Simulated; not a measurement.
# BN: a line through a two-coordinate scan, part 2 of 2

One line of a two-coordinate grid on BN (R3m, No. 160; 2 atoms in the cell): amplitude of mode 4 (733 cm⁻¹) is varied, at amplitude of mode 6 (1401 cm⁻¹) = −0.02 Å.

DFT LDA+D3(BJ), scalar-relativistic, plane waves, PAW. The steps go on from the part before.

## (7) The run at (0.042 Å, −0.02 Å)

input.yaml reads:

```yaml
crystal:
  lattice:
    - [1.2409123765, 0.7164410946, 2.9814331897]
    - [-1.2409123765, 0.7164410946, 2.9814331897]
    - [0.0, -1.4328821893, 2.9814331897]
  atoms:
    - { symbol: B, position: [-0.004572615, 0.0093852666, 0.0093852666] }
    - { symbol: "N", position: [0.3359535228, 0.3251814302, 0.3251814302] }
basis:
  ecutwfc: 520.0
kpoints:
  mp_grid: { grid: [12, 12, 12] }
hamiltonian:
  xc: lda
  pseudopotentials: { kind: paw, paw: { folder: soft_1 } }
  dispersion: d3bj
scf:
  occupations: { method: gaussian, width: 0.05 }
output:
  forces: true
  stress: true
  eigenvalues: true
```

Launch:

```sh
$ dft run input.yaml --threads 1 --pin off --max-ram 2048MiB --backend cpu --events-out ev --progress --plain --runs-dir out
```

Log, cut to the lines that bear on the results:

```text
Warning: <dir> the record states the generating functional pbe (its physics header spells it `PBE`), which answers neither for hamiltonian.xc's functional nor for the lda family's — results may be inconsistent (PPs are generated against a specific XC)
[...]
Warning: the engine holds no damping parameters fitted to this dispersion correction and functional, so the run takes those fitted to pbe (hamiltonian.dispersion, under Limitations)
Warning: RAYON_NUM_THREADS=1 ignored (pool sized by the plan → 1); use --threads N
[...]
Pseudopotentials: kind: paw
Pseudopotential: B, paw, valence charge 3, recommended cutoff 420 eV (normal), <dir>
Pseudopotential: N, paw, valence charge 5, recommended cutoff 420 eV (normal), <dir>
Functional definition: SPW92
[...]
Crystal: 2 atoms, lattice volume = 15.904 Å³
Basis set: ecut = 520 eV, 419 PW (Γ)
Bands: 8, of which v1, the nominal top of the filled ones, is band 4 counted from 1 (3 counted from 0)
Symmetry: 2 space group operations
Space group: Cm (ITA 8), of the structure as read, at distance tolerance 2.5e-5 Å
k-points: 476 of 1728 (time reversal used)
[...]
SCF iter   1: F=—  HF=-528.019538 eV  |F-HF|=—  |Δ(HF+E_count)|=         —  Δρ=1.57e-1  dr2=3.68e0  ethr=3.10e-3  ⟨swp⟩=4.2  Hψ=25432  notcnv=0
[...]
SCF iter   8: F=-526.608495 eV  HF=-526.608495 eV  |F-HF|=5.53e-11  |Δ(HF+E_count)|=   4.04e-9  Δρ=1.22e-6  dr2=1.04e-10  ethr=1.77e-10  ⟨swp⟩=1.8  Hψ=12505  notcnv=0
[...]
SCF converged after 8 iterations
Free energy (F): -526.608495 eV
[...]
E sigma→0 (E₀):  -526.608495 eV
Fermi energy:    7.735978 eV
[...]
--- Forces (eV/Å), atoms counted from 1 ---
  atom   1  B      1.40948003     0.81376367    -0.88104119
  atom   2  N     -1.40948148    -0.81376451     0.88104539
[...]
--- Stress (GPa, compression-positive) ---
        3.386891       4.487920       1.098161
        4.487920      -1.795312       0.634023
        1.098160       0.634023      -1.957563
  P = ⅓ Tr σ = -0.1220 GPa (-1.220 kbar)
--- Band table (eV; the first three rows and the last of 476) ---
  k-point 0: bands = ["-12.0872", "2.3554", "4.2175", "5.0461", "11.5270", "17.0634", "18.1843", "19.1867"]
[...]
```

Wall time 6.2 s (1 thread of Intel Xeon 6975P-C (Granite Rapids), shared host); peak memory 0.45 GiB.

Energy on the map's scale: 0.062 eV.

## (8) Grid point (0.084 Å, −0.02 Å)

input.yaml, as its differences from that of step 7:

```diff
@@ -6,4 +6,4 @@
   atoms:
-    - { symbol: B, position: [-0.004572615, 0.0093852666, 0.0093852666] }
-    - { symbol: "N", position: [0.3359535228, 0.3251814302, 0.3251814302] }
+    - { symbol: B, position: [0.0001231132, 0.0140809949, 0.0140809949] }
+    - { symbol: "N", position: [0.3323295618, 0.3215574692, 0.3215574692] }
 basis:
```

Launch:

```sh
$ dft run input.yaml --threads 1 --pin off --max-ram 2048MiB --backend cpu --events-out ev --progress --plain --runs-dir out
```

Log, cut to the lines that bear on the results:

```text
[...]
SCF converged after 8 iterations
Free energy (F): -526.510590 eV
[...]
E sigma→0 (E₀):  -526.510590 eV
Fermi energy:    7.771063 eV
[...]
--- Forces (eV/Å), atoms counted from 1 ---
  atom   1  B      1.35716154     0.78355758    -1.74775230
  atom   2  N     -1.35716216    -0.78355794     1.74775526
[...]
--- Stress (GPa, compression-positive) ---
        2.600308       4.162866       2.037526
        4.162866      -2.206556       1.176366
        2.037525       1.176366      -6.066970
  P = ⅓ Tr σ = -1.8911 GPa (-18.911 kbar)
--- Band table (eV; the first three rows and the last of 476) ---
  k-point 0: bands = ["-12.0497", "2.4556", "4.3698", "5.1830", "11.1433", "17.0436", "18.1343", "19.2401"]
[...]
```

Wall time 6 s (1 thread of Intel Xeon 6975P-C (Granite Rapids), shared host); peak memory 0.42 GiB.

Energy on the map's scale: 0.159 eV.

## (9) Changed: starting moments, spin_polarized true

input.yaml, as its differences from that of step 8:

```diff
@@ -6,4 +6,4 @@
   atoms:
-    - { symbol: B, position: [0.0001231132, 0.0140809949, 0.0140809949] }
-    - { symbol: "N", position: [0.3323295618, 0.3215574692, 0.3215574692] }
+    - { symbol: B, position: [0.0001231132, 0.0140809949, 0.0140809949], spin: 3.0 }
+    - { symbol: "N", position: [0.3323295618, 0.3215574692, 0.3215574692], spin: 2.0 }
 basis:
@@ -20,3 +20,5 @@
   forces: true
+  eigenvalues: true
   stress: true
-  eigenvalues: true
+magnetization:
+  spin_polarized: true
```

Launch:

```sh
$ dft run input.yaml --threads 1 --pin off --max-ram 2048MiB --backend cpu --events-out ev --progress --plain --runs-dir out
```

Log, cut to the lines that bear on the results:

```text
Warning: <dir> the record states the generating functional pbe (its physics header spells it `PBE`), which answers neither for hamiltonian.xc's functional nor for the lda family's — results may be inconsistent (PPs are generated against a specific XC)
[...]
Warning: the engine holds no damping parameters fitted to this dispersion correction and functional, so the run takes those fitted to pbe (hamiltonian.dispersion, under Limitations)
Warning: RAYON_NUM_THREADS=1 ignored (pool sized by the plan → 1); use --threads N
[...]
[... 4 set-up lines as earlier in the session ...]
[...]
Crystal: 2 atoms, lattice volume = 15.904 Å³
Basis set: ecut = 520 eV, 419 PW (Γ)
Bands: 11, of which v1, the nominal top of the filled ones, is band 4 counted from 1 (3 counted from 0)
[... 2 set-up lines as earlier in the session ...]
Magnetic group: BNS 8.32 (UNI 39), of the structure as read, at distance tolerance 2.5e-5 Å
k-points: 476 of 1728 (time reversal used)
[...]
Starting moments: Σ|m| = 5 μB on 2 of 2 sites
[...]
WARN: the starting moments were not kept: the SCF closed with an absolute magnetisation of 5.9e-7 μB, where they sum to 5 μB in size (2 sites). That is at most 0.1 of that sum. Measured as dr2_m measures the in/out step, that magnetisation stands 2.0e-13 eV from none, at or under the [...]
SCF converged after 13 iterations
Magnetization: 0.0000 μB (4.0000 up, 4.0000 down)
Absolute magnetization: 0.0000 μB (∫|ρ↑−ρ↓|, with the PAW one-centre terms)
Spin contamination: 0.0000 ħ² per cell (⟨S²⟩ above its minimum at these occupations)
Per-site moments (μB) at R_I (Å): [(3.420992092552821e-8, 0.580098404885291), (-2.4035127267835895e-7, 0.580098404885291)]
Free energy (F): -526.510590 eV
[...]
E sigma→0 (E₀):  -526.510590 eV
Fermi energy:    7.771062 eV
[...]
--- Forces (eV/Å), atoms counted from 1 ---
  atom   1  B      1.35715900     0.78355612    -1.74775096
  atom   2  N     -1.35715884    -0.78355602     1.74776430
[...]
--- Stress (GPa, compression-positive) ---
        2.600165       4.162843       2.037522
        4.162843      -2.206672       1.176364
        2.037522       1.176364      -6.066995
  P = ⅓ Tr σ = -1.8912 GPa (-18.912 kbar)
--- Band table (eV; the first three rows and the last of 952) ---
  k-point 0 ↑: bands = ["-12.0497", "2.4556", "4.3698", "5.1830", "11.1433", "17.0436", "18.1343", "19.2401", "22.0786", "32.0690", "34.6314"]
[...]
```

It took 19 s on 1 thread of Intel Xeon 6975P-C (Granite Rapids), shared host; peak memory 0.55 GiB.

| run | ending | energy change | pressure (GPa) | gap (eV) | force (eV/Å) | cycles | time |
| --- | --- | --- | --- | --- | --- | --- | --- |
| step 8 | converged | 0 | -1.9 | 3.70 | 2.35 | 8 | 6 s |
| variant | converged | 0.0 meV/atom | -1.9 | 3.70 | 2.35 | 13 | 19 s |

With the changed spin polarisation the energy stays within 0.5 meV/atom: no moment survives, so both runs end on the same non-magnetic state.

## (10) Point (0.126 Å, −0.02 Å)

input.yaml, as its differences from that of step 8:

```diff
@@ -6,4 +6,4 @@
   atoms:
-    - { symbol: B, position: [0.0001231132, 0.0140809949, 0.0140809949] }
-    - { symbol: "N", position: [0.3323295618, 0.3215574692, 0.3215574692] }
+    - { symbol: B, position: [0.0048188415, 0.0187767231, 0.0187767231] }
+    - { symbol: "N", position: [0.3287056007, 0.3179335082, 0.3179335082] }
 basis:
```

Launch:

```sh
$ dft run input.yaml --threads 1 --pin off --max-ram 2048MiB --backend cpu --events-out ev --progress --plain --runs-dir out
```

Log, cut to the lines that bear on the results:

```text
[...]
SCF converged after 8 iterations
Free energy (F): -526.348816 eV
[...]
E sigma→0 (E₀):  -526.348816 eV
Fermi energy:    7.777588 eV
[...]
--- Forces (eV/Å), atoms counted from 1 ---
  atom   1  B      1.27621982     0.73682586    -2.59675367
  atom   2  N     -1.27621939    -0.73682561     2.59674358
[...]
--- Stress (GPa, compression-positive) ---
        1.424682       3.668119       2.808002
        3.668119      -2.810897       1.621201
        2.808002       1.621201     -12.522852
  P = ⅓ Tr σ = -4.6364 GPa (-46.364 kbar)
--- Band table (eV; the first three rows and the last of 476) ---
  k-point 0: bands = ["-11.9872", "2.6097", "4.6093", "5.3980", "10.5905", "17.0239", "18.0718", "19.3086"]
[...]
```

Run time: 6 s. Hardware: 1 thread of Intel Xeon 6975P-C (Granite Rapids), shared host; peak memory 0.42 GiB.

Energy on the map's scale: 0.321 eV.

## (11) What came out

This closing draws on all 2 parts.

```
amplitude of mode 4 (733 cm⁻¹), largest displacement (Å)  step  energy (eV)  slope (eV per Å)  pressure (GPa)  band gap on the k-mesh (eV)  largest force on an atom (eV/Å)
                                                  −0.126     3        0.333              −4.9           −3.32                         2.96                             3.12
                                                  −0.084     4        0.163              −3.2           −1.06                         3.15                             2.40
                                                  −0.042     5        0.062              −1.6            0.28                         3.33                             1.86
                                                   0.000     6        0.029               0.0            0.61                         3.48                             1.65
                                                   0.042     7        0.062               1.6           −0.12                         3.61                             1.85
                                                   0.084     8        0.159               3.1           −1.89                         3.70                             2.35
                                                   0.126    10        0.321               4.6           −4.64                         3.78                             2.99
```

Energies count from the relaxed high-symmetry cell. Slopes come from the forces (and the stress, where the cell changes), not from differences of energies.

| run | outcome |
| --- | --- |
| step 9, run with starting moments, spin_polarized true (against step 8) | 0.0 meV/atom |

**Reading.** The lowest point of the line is at 0.000 Å, 0.029 eV from the zero. A fit to energies and slopes at the lowest point and its two neighbours puts the minimum at 0.0000 Å, with a curvature of about 38 eV per Å². The highest point computed, at −0.126 Å, lies 0.304 eV above the lowest. This is one cut through a surface in two coordinates; the map's lowest point lies off it.

These are semilocal Kohn-Sham gaps, which aren't the measured quantity. Such gaps usually fall short of the measured ones.
